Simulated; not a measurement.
# TiS (triplet): wB97M-V, B2PLYP over vertical spin and charge gaps, def2-QZVPP

Aim: run TiS (triplet) with these functionals over vertical spin and charge gaps, and hold them against the top wave-function level at the same points.

Program: an electronic-structure code, Gaussian basis. Level of theory: def2-QZVPP, all electrons in the functionals, frozen cores in the correlation of double hybrids and RPA. These are calculated values, not measurements.

Plan: wB97M-V, B2PLYP, at charge 0, triplet; charge 0, singlet; charge 0, quintet; charge 1, doublet; charge 1, quartet.

2 further runs of the same task are left out: 2 set aside as unsound or not needed.

## (1) The geometry

The geometry is a PBE0/def2-TZVP stationary point (not a proven minimum).

2 atoms, charge 0, spin multiplicity 3.

Atoms are counted from 1 here; the program's logs count them from 0.

Bond lengths: Ti1–S2 2.066 Å.

No dispersion term is added; wB97M-V holds VV10 nonlocal correlation.

The geometry shown and the zero of energy belong to the point charge 0, triplet. The yardstick, UCCSD(T), and other wave-function levels (R restricted, U unrestricted, valence and pair active spaces) come from earlier runs.

## (2) wB97M-V, charge 0, triplet

Contents of in.yaml:

```yaml
crystal:
  periodic: [false, false, false]
  atoms:
    - {symbol: Ti, position_ang: [0.000000, 0.000000, 0.000000]}
    - {symbol: S, position_ang: [0.000000, 0.000000, 2.066400]}
basis:
  gaussian: {orbitals: "def2-QZVPP.json"}
magnetization: {spin_polarized: true, initial_magnetization: 2}
hamiltonian: {xc: {name: wB97M-V}}
output: {orbitals: {seedname: orbitals}}
```

Started as:

```console
$ dft run in.yaml --threads 2 --pin off --events-out ev --progress --plain --max-ram 24576MiB --backend cuda --devices 0, --max-vram 18GiB
```

Output:

```text
Functional definition: wB97M-V
  name "wB97M-V"
  cite "Mardirossian & Head-Gordon, J. Chem. Phys. 144, 214110 (2016) doi:10.1063/1.4952647"
  cite "Becke, J. Chem. Phys. 107, 8554 (1997) doi:10.1063/1.475007"
  cite "Vydrov & Van Voorhis, J. Chem. Phys. 133, 244103 (2010) doi:10.1063/1.3521275"
  # Of w^i u^j: cxij and so on, Table III.
  parameter omega = 0.3/bohr
  parameter cx = 0.15
  parameter cx01 = 1.007
  parameter cx10 = 0.259
  parameter css00 = 0.443
  parameter css04 = -1.437
  parameter css10 = -4.535
  parameter css20 = -3.390
  parameter css43 = 4.278
  parameter cos00 = 1.000
  parameter cos10 = 1.358
  parameter cos20 = 2.924
  parameter cos21 = -8.812
  parameter cos60 = -1.390
  parameter cos61 = 9.142
  parameter b = 6.0
  parameter c = 0.01
  gx(w, u) = 1 - cx + cx01*u + cx10*w
  gss(w, u) = css00 + css04*u^4 + css10*w + css20*w^2 + css43*w^4*u^3
  gos(w, u) = cos00 + cos10*w + (cos20 + cos21*u)*w^2 + (cos60 + cos61*u)*w^6
  exchange = spin_sum(e_x_unif_sr(omega)*gx(b97_w, b97_u_x)) + cx*exact_x_sr(omega) + exact_x_lr(omega)
  correlation = spin_sum(e_c_pw_mod_same_spin*gss(b97_w, b97_u_same))
      + integral(e_c_pw_mod_opposite_spin*gos(b97_w_opposite, b97_u_opposite)) + vv10(b, c)
879 factors; their error is unknown
145 factors; integrals over basis functions are off by at most 1.0e-4 eV
mean field evaluation 1: about -33945.5341 eV, gradient 2.1e1 eV
mean field evaluation 2: about -33938.3354 eV, gradient 5.0e1 eV
mean field evaluation 4: about -33948.2453 eV, gradient 3.0e0 eV
mean field evaluation 8: about -33948.3476 eV, gradient 1.8e-1 eV
mean field evaluation 16: about -33948.3769 eV, gradient 6.8e-3 eV
mean field evaluation 32: about -33948.3769 eV, gradient 2.2e-5 eV
mean field -33948.37692811 eV, -1247.5798410715 hartree, gradient 2.2e-5 eV, S^2 2.034979; 2 other end points of the search recorded, 0 dependent functions left out
reference -33948.37697236 eV, -1247.5798426978 hartree; 20, 18 occupied and 143, 145 virtual orbitals, 879 factors
Total energy: -33948.37697236 eV, -1247.5798426978 hartree
```

Run time: 18 s. Hardware: 1 × H100 (card shared with other runs) with 2 threads of AMD EPYC 7R13, shared host; peak host memory 0.95 GiB.

From the report: ⟨S²⟩ of the determinant 2.035 (pure triplet: 2.00).

## (3) wB97M-V, charge 0, singlet

in.yaml: that of step 2 with these lines changed.

```diff
@@ -7,3 +7,3 @@
   gaussian: {orbitals: "def2-QZVPP.json"}
-magnetization: {spin_polarized: true, initial_magnetization: 2}
+magnetization: {spin_polarized: true, initial_magnetization: 0}
 hamiltonian: {xc: {name: wB97M-V}}
```

The command is unchanged.

Output:

```text
Functional definition: wB97M-V
  name "wB97M-V"
  cite "Mardirossian & Head-Gordon, J. Chem. Phys. 144, 214110 (2016) doi:10.1063/1.4952647"
  cite "Becke, J. Chem. Phys. 107, 8554 (1997) doi:10.1063/1.475007"
  cite "Vydrov & Van Voorhis, J. Chem. Phys. 133, 244103 (2010) doi:10.1063/1.3521275"
  # Of w^i u^j: cxij and so on, Table III.
  parameter omega = 0.3/bohr
  parameter cx = 0.15
  parameter cx01 = 1.007
  parameter cx10 = 0.259
  parameter css00 = 0.443
  parameter css04 = -1.437
  parameter css10 = -4.535
  parameter css20 = -3.390
  parameter css43 = 4.278
  parameter cos00 = 1.000
  parameter cos10 = 1.358
  parameter cos20 = 2.924
  parameter cos21 = -8.812
  parameter cos60 = -1.390
  parameter cos61 = 9.142
  parameter b = 6.0
  parameter c = 0.01
  gx(w, u) = 1 - cx + cx01*u + cx10*w
  gss(w, u) = css00 + css04*u^4 + css10*w + css20*w^2 + css43*w^4*u^3
  gos(w, u) = cos00 + cos10*w + (cos20 + cos21*u)*w^2 + (cos60 + cos61*u)*w^6
  exchange = spin_sum(e_x_unif_sr(omega)*gx(b97_w, b97_u_x)) + cx*exact_x_sr(omega) + exact_x_lr(omega)
  correlation = spin_sum(e_c_pw_mod_same_spin*gss(b97_w, b97_u_same))
      + integral(e_c_pw_mod_opposite_spin*gos(b97_w_opposite, b97_u_opposite)) + vv10(b, c)
879 factors; their error is unknown
145 factors; integrals over basis functions are off by at most 1.0e-4 eV
mean field evaluation 1: about -33942.8660 eV, gradient 2.7e1 eV
mean field evaluation 2: about -33892.5786 eV, gradient 1.2e2 eV
mean field evaluation 4: about -33947.3235 eV, gradient 4.7e0 eV
mean field evaluation 8: about -33947.4405 eV, gradient 2.5e-1 eV
mean field evaluation 16: about -33947.4714 eV, gradient 2.3e-3 eV
mean field evaluation 32: about -33947.5941 eV, gradient 1.3e0 eV
mean field evaluation 64: about -33948.0656 eV, gradient 9.6e-4 eV
mean field evaluation 96: about -33948.0656 eV, gradient 7.8e-6 eV
mean field -33948.06563193 eV, -1247.5684011480 hartree, gradient 7.8e-6 eV, S^2 1.007380; 14 other end points of the search recorded, 0 dependent functions left out
reference -33948.06567529 eV, -1247.5684027417 hartree; 19, 19 occupied and 144, 144 virtual orbitals, 879 factors
Total energy: -33948.06567529 eV, -1247.5684027417 hartree
```

It took 22 s on 1 × H100 (card shared with other runs) with 2 threads of AMD EPYC 7R13, shared host; peak host memory 0.96 GiB.

From the report: ⟨S²⟩ of the determinant 1.007 (pure singlet: 0.00). The determinant is far from a pure spin state, so its energy mixes those of several spin states (harmless only where they are near-degenerate, as at dissociation).

From charge 0, triplet: +30.0 kJ/mol.

## (4) wB97M-V, charge 0, quintet

in.yaml: that of step 3 with these lines changed.

```diff
@@ -7,3 +7,3 @@
   gaussian: {orbitals: "def2-QZVPP.json"}
-magnetization: {spin_polarized: true, initial_magnetization: 0}
+magnetization: {spin_polarized: true, initial_magnetization: 4}
 hamiltonian: {xc: {name: wB97M-V}}
```

Same command.

Output:

```text
Functional definition: wB97M-V
  name "wB97M-V"
  cite "Mardirossian & Head-Gordon, J. Chem. Phys. 144, 214110 (2016) doi:10.1063/1.4952647"
  cite "Becke, J. Chem. Phys. 107, 8554 (1997) doi:10.1063/1.475007"
  cite "Vydrov & Van Voorhis, J. Chem. Phys. 133, 244103 (2010) doi:10.1063/1.3521275"
  # Of w^i u^j: cxij and so on, Table III.
  parameter omega = 0.3/bohr
  parameter cx = 0.15
  parameter cx01 = 1.007
  parameter cx10 = 0.259
  parameter css00 = 0.443
  parameter css04 = -1.437
  parameter css10 = -4.535
  parameter css20 = -3.390
  parameter css43 = 4.278
  parameter cos00 = 1.000
  parameter cos10 = 1.358
  parameter cos20 = 2.924
  parameter cos21 = -8.812
  parameter cos60 = -1.390
  parameter cos61 = 9.142
  parameter b = 6.0
  parameter c = 0.01
  gx(w, u) = 1 - cx + cx01*u + cx10*w
  gss(w, u) = css00 + css04*u^4 + css10*w + css20*w^2 + css43*w^4*u^3
  gos(w, u) = cos00 + cos10*w + (cos20 + cos21*u)*w^2 + (cos60 + cos61*u)*w^6
  exchange = spin_sum(e_x_unif_sr(omega)*gx(b97_w, b97_u_x)) + cx*exact_x_sr(omega) + exact_x_lr(omega)
  correlation = spin_sum(e_c_pw_mod_same_spin*gss(b97_w, b97_u_same))
      + integral(e_c_pw_mod_opposite_spin*gos(b97_w_opposite, b97_u_opposite)) + vv10(b, c)
879 factors; their error is unknown
145 factors; integrals over basis functions are off by at most 1.0e-4 eV
mean field evaluation 1: about -33943.9026 eV, gradient 2.3e1 eV
mean field evaluation 2: about -33943.9980 eV, gradient 2.3e1 eV
mean field evaluation 4: about -33945.8515 eV, gradient 1.2e0 eV
mean field evaluation 8: about -33945.8838 eV, gradient 1.4e-1 eV
mean field evaluation 16: about -33945.9159 eV, gradient 2.7e-2 eV
mean field evaluation 32: about -33945.9164 eV, gradient 3.5e-5 eV
mean field evaluation 64: about -33946.1287 eV, gradient 1.8e-1 eV
mean field evaluation 96: about -33946.0686 eV, gradient 2.9e-1 eV
mean field -33946.12903259 eV, -1247.4972324351 hartree, gradient 5.7e-6 eV, S^2 6.006169; 8 other end points of the search recorded, 0 dependent functions left out
reference -33946.12907539 eV, -1247.4972340079 hartree; 21, 17 occupied and 142, 146 virtual orbitals, 879 factors
Total energy: -33946.12907539 eV, -1247.4972340079 hartree
```

It took 60 s on 1 × H100 (card shared with other runs) with 2 threads of AMD EPYC 7R13, shared host; peak host memory 0.96 GiB.

From the report: ⟨S²⟩ of the determinant 6.006 (pure quintet: 6.00).

From charge 0, triplet: +216.9 kJ/mol.

## (5) wB97M-V, charge 1, doublet

in.yaml: that of step 4 with these lines changed.

```diff
@@ -7,3 +7,4 @@
   gaussian: {orbitals: "def2-QZVPP.json"}
-magnetization: {spin_polarized: true, initial_magnetization: 4}
+total_charge: 1
+magnetization: {spin_polarized: true, initial_magnetization: 1}
 hamiltonian: {xc: {name: wB97M-V}}
```

Same command.

Output:

```text
Functional definition: wB97M-V
  name "wB97M-V"
  cite "Mardirossian & Head-Gordon, J. Chem. Phys. 144, 214110 (2016) doi:10.1063/1.4952647"
  cite "Becke, J. Chem. Phys. 107, 8554 (1997) doi:10.1063/1.475007"
  cite "Vydrov & Van Voorhis, J. Chem. Phys. 133, 244103 (2010) doi:10.1063/1.3521275"
  # Of w^i u^j: cxij and so on, Table III.
  parameter omega = 0.3/bohr
  parameter cx = 0.15
  parameter cx01 = 1.007
  parameter cx10 = 0.259
  parameter css00 = 0.443
  parameter css04 = -1.437
  parameter css10 = -4.535
  parameter css20 = -3.390
  parameter css43 = 4.278
  parameter cos00 = 1.000
  parameter cos10 = 1.358
  parameter cos20 = 2.924
  parameter cos21 = -8.812
  parameter cos60 = -1.390
  parameter cos61 = 9.142
  parameter b = 6.0
  parameter c = 0.01
  gx(w, u) = 1 - cx + cx01*u + cx10*w
  gss(w, u) = css00 + css04*u^4 + css10*w + css20*w^2 + css43*w^4*u^3
  gos(w, u) = cos00 + cos10*w + (cos20 + cos21*u)*w^2 + (cos60 + cos61*u)*w^6
  exchange = spin_sum(e_x_unif_sr(omega)*gx(b97_w, b97_u_x)) + cx*exact_x_sr(omega) + exact_x_lr(omega)
  correlation = spin_sum(e_c_pw_mod_same_spin*gss(b97_w, b97_u_same))
      + integral(e_c_pw_mod_opposite_spin*gos(b97_w_opposite, b97_u_opposite)) + vv10(b, c)
879 factors; their error is unknown
145 factors; integrals over basis functions are off by at most 1.0e-4 eV
mean field evaluation 1: about -33929.4782 eV, gradient 4.2e1 eV
mean field evaluation 2: about -33748.6119 eV, gradient 2.1e2 eV
mean field evaluation 4: about -33939.2501 eV, gradient 1.5e1 eV
mean field evaluation 8: about -33940.2814 eV, gradient 2.8e-1 eV
mean field evaluation 16: about -33940.6038 eV, gradient 2.7e0 eV
mean field evaluation 32: about -33941.1013 eV, gradient 2.8e0 eV
mean field -33941.37477049 eV, -1247.3225165255 hartree, gradient 2.6e-5 eV, S^2 0.849151; 5 other end points of the search recorded, 0 dependent functions left out
reference -33941.37481363 eV, -1247.3225181108 hartree; 19, 18 occupied and 144, 145 virtual orbitals, 879 factors
Total energy: -33941.37481363 eV, -1247.3225181108 hartree
```

Run time: 13 s. Hardware: 1 × H100 (card shared with other runs) with 2 threads of AMD EPYC 7R13, shared host; peak host memory 0.94 GiB.

From the report: ⟨S²⟩ of the determinant 0.849 (pure doublet: 0.75).

From charge 0, triplet: +675.6 kJ/mol.

## (6) wB97M-V, charge 1, quartet

in.yaml: that of step 5 with these lines changed.

```diff
@@ -8,3 +8,3 @@
 total_charge: 1
-magnetization: {spin_polarized: true, initial_magnetization: 1}
+magnetization: {spin_polarized: true, initial_magnetization: 3}
 hamiltonian: {xc: {name: wB97M-V}}
```

The command is unchanged.

Output:

```text
Functional definition: wB97M-V
  name "wB97M-V"
  cite "Mardirossian & Head-Gordon, J. Chem. Phys. 144, 214110 (2016) doi:10.1063/1.4952647"
  cite "Becke, J. Chem. Phys. 107, 8554 (1997) doi:10.1063/1.475007"
  cite "Vydrov & Van Voorhis, J. Chem. Phys. 133, 244103 (2010) doi:10.1063/1.3521275"
  # Of w^i u^j: cxij and so on, Table III.
  parameter omega = 0.3/bohr
  parameter cx = 0.15
  parameter cx01 = 1.007
  parameter cx10 = 0.259
  parameter css00 = 0.443
  parameter css04 = -1.437
  parameter css10 = -4.535
  parameter css20 = -3.390
  parameter css43 = 4.278
  parameter cos00 = 1.000
  parameter cos10 = 1.358
  parameter cos20 = 2.924
  parameter cos21 = -8.812
  parameter cos60 = -1.390
  parameter cos61 = 9.142
  parameter b = 6.0
  parameter c = 0.01
  gx(w, u) = 1 - cx + cx01*u + cx10*w
  gss(w, u) = css00 + css04*u^4 + css10*w + css20*w^2 + css43*w^4*u^3
  gos(w, u) = cos00 + cos10*w + (cos20 + cos21*u)*w^2 + (cos60 + cos61*u)*w^6
  exchange = spin_sum(e_x_unif_sr(omega)*gx(b97_w, b97_u_x)) + cx*exact_x_sr(omega) + exact_x_lr(omega)
  correlation = spin_sum(e_c_pw_mod_same_spin*gss(b97_w, b97_u_same))
      + integral(e_c_pw_mod_opposite_spin*gos(b97_w_opposite, b97_u_opposite)) + vv10(b, c)
879 factors; their error is unknown
145 factors; integrals over basis functions are off by at most 1.0e-4 eV
mean field evaluation 1: about -33935.6625 eV, gradient 2.6e1 eV
mean field evaluation 2: about -33937.0805 eV, gradient 2.0e1 eV
mean field evaluation 4: about -33938.7453 eV, gradient 2.1e0 eV
mean field evaluation 8: about -33938.8391 eV, gradient 7.1e-1 eV
mean field evaluation 16: about -33939.6160 eV, gradient 4.4e-2 eV
mean field evaluation 32: about -33939.8433 eV, gradient 1.9e-4 eV
mean field evaluation 64: about -33939.8102 eV, gradient 2.8e-2 eV
mean field -33939.84332948 eV, -1247.2662371061 hartree, gradient 5.8e-6 eV, S^2 3.755995; 6 other end points of the search recorded, 0 dependent functions left out
reference -33939.84337232 eV, -1247.2662386807 hartree; 20, 17 occupied and 143, 146 virtual orbitals, 879 factors
Total energy: -33939.84337232 eV, -1247.2662386807 hartree
```

Run time: 41 s. Hardware: 1 × H100 (card shared with other runs) with 2 threads of AMD EPYC 7R13, shared host; peak host memory 0.96 GiB.

From the report: ⟨S²⟩ of the determinant 3.756 (pure quartet: 3.75).

From charge 0, triplet: +823.4 kJ/mol.

(Continued in part 2 of 2.)
